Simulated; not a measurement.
**Ga₂F+ (triplet): one geometry, many settings**

Aim: run Ga₂F+ (triplet) at one geometry under a spread of methods and options, and see what each costs and gives.

Program: an electronic-structure code, Gaussian basis. Level of theory: the settings change from run to run. These are calculated values, not measurements.

29 further runs of the same task are left out: 8 for a known fault of the program, 10 that didn't finish, 11 set aside as unsound or not needed.

**1. What is computed**

The geometry is a PBE0/def2-TZVP stationary point (not a proven minimum) of the parent state, kept for this charge and spin. No spin-orbit coupling is included. The filled d shell of Ga may be among the frozen orbitals whatever the setting's name suggests; the logs give the count.

3 atoms, charge 1, spin multiplicity 3.

Atoms are counted from 1 here; the program's logs count them from 0.

Bond lengths: F1–Ga2 2.024 Å, F1–Ga3 2.024 Å. Angles: Ga2–F1–Ga3 90.2°.

**2. CCSD on UHF/cc-pVDZ**

File in.yaml:

```yaml
crystal:
  periodic: [false, false, false]
  atoms:
    - {symbol: F, position_ang: [0.000000, -1.257606, 0.000000]}
    - {symbol: Ga, position_ang: [0.000000, 0.171339, 1.432973]}
    - {symbol: Ga, position_ang: [0.000000, 0.171339, -1.432973]}
basis:
  gaussian: {orbitals: cc-pVDZ}
total_charge: 1
magnetization: {spin_polarized: true, initial_magnetization: 2}
correlation: {method: ccsd, electrons: outside_noble_gas}
scf: {lower_state_search: off}
```

Run with:

```bash
dft run in.yaml --threads 1 --pin off --events-out ev --progress --plain --max-ram 2393MiB
```

What it wrote:

```text
Functional definition: HF
  name "HF"
  cite "Fock, Z. Phys. 61, 126 (1930) doi:10.1007/BF01340294"
  parent pbe
  exchange = exact_x
  correlation = 0
these checks for a lower state are left out or cut short: stability, starts, cluster_reference, orbital_swaps, neighbouring_geometries, increment
783 factors; integrals over basis functions are off by at most 6.0e-4 eV
mean field evaluation 1: about -107357.3081 eV, gradient 4.6e1 eV
mean field evaluation 2: about -107357.3546 eV, gradient 4.6e1 eV
mean field evaluation 4: about -107365.3723 eV, gradient 2.9e0 eV
mean field evaluation 8: about -107365.5767 eV, gradient 2.1e-1 eV
mean field evaluation 16: about -107365.5780 eV, gradient 3.4e-3 eV
mean field -107365.57802032 eV, -3945.6122172440 hartree, gradient 4.6e-6 eV, S^2 2.018917; 0 other end points of the search recorded, 0 dependent functions left out
29 core orbitals not correlated, not the lowest: weight in the atoms' cores, before any rotation towards them, 0.985 or more for the frozen orbitals, at most 0.021 for the correlated occupied ones
reference -107365.57802032 eV, -3945.6122172440 hartree; 7, 5 occupied and 32, 34 virtual orbitals, 783 factors
second order -7.15669756 eV of doubles, -0.00000000 eV of singles
cycle   1  -7.18821142 eV  change   -3.2e-2 eV  update   1.2e-1
cycle   2  -7.48744751 eV  change   -3.0e-1 eV  update   5.1e-2
cycle   3  -7.63221351 eV  change   -1.4e-1 eV  update   3.5e-2
cycle   4  -7.63393439 eV  change   -1.7e-3 eV  update   1.3e-2
cycle   5  -7.64008790 eV  change   -6.2e-3 eV  update   6.8e-3
cycle   6  -7.64582128 eV  change   -5.7e-3 eV  update   2.7e-3
cycle   7  -7.64479724 eV  change    1.0e-3 eV  update   1.1e-3
cycle   8  -7.64471713 eV  change    8.0e-5 eV  update   5.0e-4
cycle   9  -7.64501574 eV  change   -3.0e-4 eV  update   2.4e-4
cycle  10  -7.64488639 eV  change    1.3e-4 eV  update   1.2e-4
cycle  11  -7.64490406 eV  change   -1.8e-5 eV  update   5.6e-5
cycle  12  -7.64491777 eV  change   -1.4e-5 eV  update   2.1e-5
cycle  13  -7.64491720 eV  change    5.7e-7 eV  update   9.2e-6
Total energy: -107373.22293752 eV, -3945.8931627693 hartree
Checks for a lower state left out: stability, starts, cluster_reference, orbital_swaps, neighbouring_geometries, increment
```

It took 1.9 s on 1 thread of Arm Neoverse V2, shared host.

From the report: ⟨S²⟩ of the determinant 2.019 (pure triplet: 2.00); correlation -7.6449 eV; T1 0.032; largest double amplitude 0.19.

**3. MP2 on ROHF/STO-3G**

File in.yaml:

```yaml
crystal:
  periodic: [false, false, false]
  atoms:
    - {symbol: F, position_ang: [0.000000, -1.257606, 0.000000]}
    - {symbol: Ga, position_ang: [0.000000, 0.171339, 1.432973]}
    - {symbol: Ga, position_ang: [0.000000, 0.171339, -1.432973]}
basis:
  gaussian: {orbitals: STO-3G}
total_charge: 1
magnetization: {spin_polarized: false, initial_magnetization: 2}
correlation: {method: mp2, electrons: valence}
accuracy: high
output: {forces: true}
```

The command is unchanged.

What it wrote:

```text
Functional definition: HF
  name "HF"
  cite "Fock, Z. Phys. 61, 126 (1930) doi:10.1007/BF01340294"
  parent pbe
  exchange = exact_x
  correlation = 0
570 factors; integrals over basis functions are off by at most 5.3e-9 eV
mean field evaluation 1: about -106106.3773 eV, gradient 3.2e1 eV
mean field evaluation 2: about -106106.4924 eV, gradient 3.2e1 eV
mean field evaluation 4: about -106111.8810 eV, gradient 1.2e1 eV
mean field evaluation 8: about -106112.5647 eV, gradient 2.9e-2 eV
mean field evaluation 16: about -106113.9040 eV, gradient 4.6e0 eV
mean field evaluation 32: about -106115.4972 eV, gradient 1.7e-1 eV
mean field evaluation 64: about -106118.4689 eV, gradient 6.2e-7 eV
mean field evaluation 96: about -106113.1461 eV, gradient 1.2e1 eV
mean field evaluation 128: about -106118.7572 eV, gradient 7.6e-2 eV
mean field evaluation 160: about -106117.8882 eV, gradient 4.1e0 eV
mean field evaluation 192: about -106112.5696 eV, gradient 3.9e-1 eV
mean field evaluation 224: about -106118.7363 eV, gradient 1.9e0 eV
mean field evaluation 256: about -106118.4817 eV, gradient 3.3e-2 eV
mean field evaluation 288: about -106112.4710 eV, gradient 9.4e-2 eV
mean field evaluation 320: about -106112.4910 eV, gradient 3.6e-1 eV
mean field -106118.76064397 eV, -3899.7925237864 hartree, gradient 1.7e-8 eV, S^2 2.000000; 22 other end points of the search recorded, 0 dependent functions left out
mean field evaluation 352: about -106116.7559 eV, gradient 4.6e0 eV
unrestricted determinant -106118.92007281 eV, -3899.7983826881 hartree, S^2 2.6422
19 core orbitals not correlated: weight in the atoms' cores, before any rotation towards them, 0.999 or more for the frozen orbitals, at most 0.001 for the correlated occupied ones
reference -106118.76064397 eV, -3899.7925237864 hartree; 17, 15 occupied and 5, 7 virtual orbitals, 570 factors
second order -2.79284701 eV of doubles, -0.00009924 eV of singles
the calculation of the forces begins
Total energy: -106121.55359021 eV, -3899.8951626678 hartree
Atom 0 at     0.000000    -1.257606     0.000000 Å, force    -0.000000     1.293563     0.000000 eV/Å
Atom 1 at     0.000000     0.171339     1.432973 Å, force     0.000000    -0.646782    -2.164117 eV/Å
Atom 2 at     0.000000     0.171339    -1.432973 Å, force     0.000000    -0.646782     2.164117 eV/Å
Dipole moment:    -0.000000     0.017247    -0.000000 e Å
```

Wall time 17 s (1 thread of Arm Neoverse V2, shared host).

**4. CCSDT on ROHF/6-31G**

Changes to in.yaml since step 3:

```diff
@@ -7,7 +7,6 @@
 basis:
-  gaussian: {orbitals: STO-3G}
+  gaussian: {orbitals: 6-31G, fitting: {mean_field: def2-universal-jkfit}}
 total_charge: 1
 magnetization: {spin_polarized: false, initial_magnetization: 2}
-correlation: {method: mp2, electrons: valence}
+correlation: {method: ccsdt, electrons: outside_noble_gas}
 accuracy: high
-output: {forces: true}
```

Launched as before.

What it wrote:

```text
Functional definition: HF
  name "HF"
  cite "Fock, Z. Phys. 61, 126 (1930) doi:10.1007/BF01340294"
  parent pbe
  exchange = exact_x
  correlation = 0
609 factors; integrals over basis functions are off by at most 2.2e-3 eV
mean field evaluation 1: about -107340.9415 eV, gradient 6.5e1 eV
mean field evaluation 2: about -107336.9975 eV, gradient 7.7e1 eV
mean field evaluation 4: about -107349.1601 eV, gradient 1.7e0 eV
mean field evaluation 8: about -107349.2100 eV, gradient 3.5e-8 eV
mean field evaluation 16: about -107349.2100 eV, gradient 1.3e-2 eV
mean field evaluation 32: about -107345.2617 eV, gradient 3.1e-1 eV
mean field evaluation 64: about -107345.2231 eV, gradient 5.1e-5 eV
mean field evaluation 96: about -107345.2216 eV, gradient 6.6e-1 eV
mean field evaluation 128: about -107346.8494 eV, gradient 1.1e1 eV
mean field evaluation 160: about -107342.6947 eV, gradient 2.1e0 eV
mean field evaluation 192: about -107344.0836 eV, gradient 1.9e0 eV
mean field evaluation 224: about -107346.4651 eV, gradient 1.5e0 eV
mean field evaluation 256: about -107342.2028 eV, gradient 1.3e1 eV
mean field evaluation 288: about -107346.1366 eV, gradient 1.5e0 eV
mean field evaluation 320: about -107342.7638 eV, gradient 7.2e0 eV
mean field evaluation 352: about -107342.4952 eV, gradient 2.5e-3 eV
mean field evaluation 384: about -107340.8629 eV, gradient 9.0e-1 eV
mean field evaluation 416: about -107340.3677 eV, gradient 7.1e-1 eV
mean field evaluation 448: about -107340.9233 eV, gradient 1.5e0 eV
mean field evaluation 480: about -107339.6377 eV, gradient 1.5e0 eV
mean field evaluation 512: about -107346.6737 eV, gradient 1.3e0 eV
mean field evaluation 544: about -107345.6681 eV, gradient 3.6e-2 eV
mean field evaluation 576: about -107348.1625 eV, gradient 5.1e0 eV
mean field evaluation 608: about -107344.7084 eV, gradient 8.1e0 eV
mean field evaluation 640: about -107343.5585 eV, gradient 2.2e-3 eV
mean field evaluation 672: about -107343.0612 eV, gradient 2.9e0 eV
mean field evaluation 704: about -107341.9554 eV, gradient 5.8e0 eV
mean field -107349.29208091 eV, -3945.0137200100 hartree, gradient 1.7e-8 eV, S^2 2.000000; 18 other end points of the search recorded, 0 dependent functions left out
mean field evaluation 736: about -107349.4191 eV, gradient 2.8e-1 eV
mean field evaluation 768: about -107346.3507 eV, gradient 7.9e0 eV
determinant -107349.29208091 eV, -3945.0137200100 hartree, with singles and doubles -107354.43971199 eV, -3945.2028919627 hartree
determinant -107349.20996336 eV, -3945.0107022457 hartree, with singles and doubles -107354.54752723 eV, -3945.2068540997 hartree
determinant -107349.20926553 eV, -3945.0106766007 hartree, with singles and doubles -107354.54169996 eV, -3945.2066399516 hartree
determinant -107348.93950596 eV, -3945.0007631194 hartree, with singles and doubles -107353.89179222 eV, -3945.1827562829 hartree
determinant -107348.04934848 eV, -3944.9680504352 hartree, with singles and doubles -107353.89248379 eV, -3945.1827816973 hartree
determinant -107347.31030005 eV, -3944.9408909066 hartree, with singles and doubles -107353.34419393 eV, -3945.1626324169 hartree
determinant -107346.68964279 eV, -3944.9180821730 hartree, with singles and doubles -107353.12855469 eV, -3945.1547078208 hartree
determinant -107346.53705788 eV, -3944.9124747808 hartree, with singles and doubles -107351.71076704 eV, -3945.1026050857 hartree
determinant -107346.46094881 eV, -3944.9096778241 hartree, with singles and doubles -107353.04034874 eV, -3945.1514663119 hartree
determinant -107345.22310167 eV, -3944.8641877807 hartree, with singles and doubles -107349.66475031 eV, -3945.0274153576 hartree
determinant -107349.29208091 eV, -3945.0137200100 hartree, with singles and doubles -107354.51280441 eV, -3945.2055780596 hartree
determinant -107349.20996336 eV, -3945.0107022457 hartree, with singles and doubles -107354.55243672 eV, -3945.2070345202 hartree
determinant -107349.20926553 eV, -3945.0106766007 hartree, with singles and doubles -107354.55070891 eV, -3945.2069710246 hartree
29 core orbitals not correlated, not the lowest: weight in the atoms' cores, before any rotation towards them, 0.989 or more for the frozen orbitals, at most 0.012 for the correlated occupied ones
reference -107349.20996336 eV, -3945.0107022457 hartree; 7, 5 occupied and 31, 33 virtual orbitals, 609 factors
second order -4.83391603 eV of doubles, -0.03701812 eV of singles
cycle   1  -4.85740031 eV  change    1.4e-2 eV  update   1.3e-1
cycle   2  -5.18728086 eV  change   -3.3e-1 eV  update   8.5e-2
cycle   3  -5.48919153 eV  change   -3.0e-1 eV  update   5.1e-2
cycle   4  -5.52722080 eV  change   -3.8e-2 eV  update   2.4e-2
cycle   5  -5.52793902 eV  change   -7.2e-4 eV  update   1.5e-2
cycle   6  -5.54048042 eV  change   -1.3e-2 eV  update   6.8e-3
cycle   7  -5.54937080 eV  change   -8.9e-3 eV  update   3.9e-3
cycle   8  -5.54597277 eV  change    3.4e-3 eV  update   1.9e-3
cycle   9  -5.54510954 eV  change    8.6e-4 eV  update   9.7e-4
cycle  10  -5.54672896 eV  change   -1.6e-3 eV  update   5.2e-4
cycle  11  -5.54632652 eV  change    4.0e-4 eV  update   2.6e-4
cycle  12  -5.54641716 eV  change   -9.1e-5 eV  update   1.6e-4
cycle  13  -5.54634984 eV  change    6.7e-5 eV  update   7.6e-5
cycle  14  -5.54633240 eV  change    1.7e-5 eV  update   4.1e-5
cycle  15  -5.54630316 eV  change    2.9e-5 eV  update   2.3e-5
cycle  16  -5.54630638 eV  change   -3.2e-6 eV  update   1.3e-5
cycle  17  -5.54631390 eV  change   -7.5e-6 eV  update   8.6e-6
cycle  18  -5.54631289 eV  change    1.0e-6 eV  update   3.2e-6
cycle  19  -5.54631257 eV  change    3.2e-7 eV  update   1.8e-6
cycle  20  -5.54631212 eV  change    4.5e-7 eV  update   1.0e-6
cycle  21  -5.54631110 eV  change    1.0e-6 eV  update   5.6e-7
cycle  22  -5.54631080 eV  change    3.0e-7 eV  update   3.3e-7
cycle  23  -5.54631070 eV  change    1.1e-7 eV  update   1.9e-7
cycle  24  -5.54631078 eV  change   -7.8e-8 eV  update   9.7e-8
cycle  25  -5.54631077 eV  change    4.0e-9 eV  update   6.0e-8
cycle  26  -5.54631079 eV  change   -2.0e-8 eV  update   4.1e-8
cycle  27  -5.54631079 eV  change    4.2e-9 eV  update   2.8e-8
cycle  28  -5.54631079 eV  change   -5.6e-9 eV  update   1.8e-8
cycle  29  -5.54631078 eV  change    1.1e-8 eV  update   5.8e-9
cycle  30  -5.54631078 eV  change    2.4e-9 eV  update   3.1e-9
cycle  31  -5.54631078 eV  change    3.4e-9 eV  update   1.5e-9
cycle  32  -5.54631077 eV  change    1.4e-9 eV  update  7.3e-10
cycle  33  -5.54631077 eV  change   2.4e-11 eV  update  3.4e-10
Total energy: -107354.75627414 eV, -3945.2145254072 hartree
```

It took 53 s on 1 thread of Arm Neoverse V2, shared host; peak memory 0.3 GiB.

From the report: correlation -5.5463 eV; T1 0.040; largest double amplitude 0.25.

(Continued in part 2 of 2.)
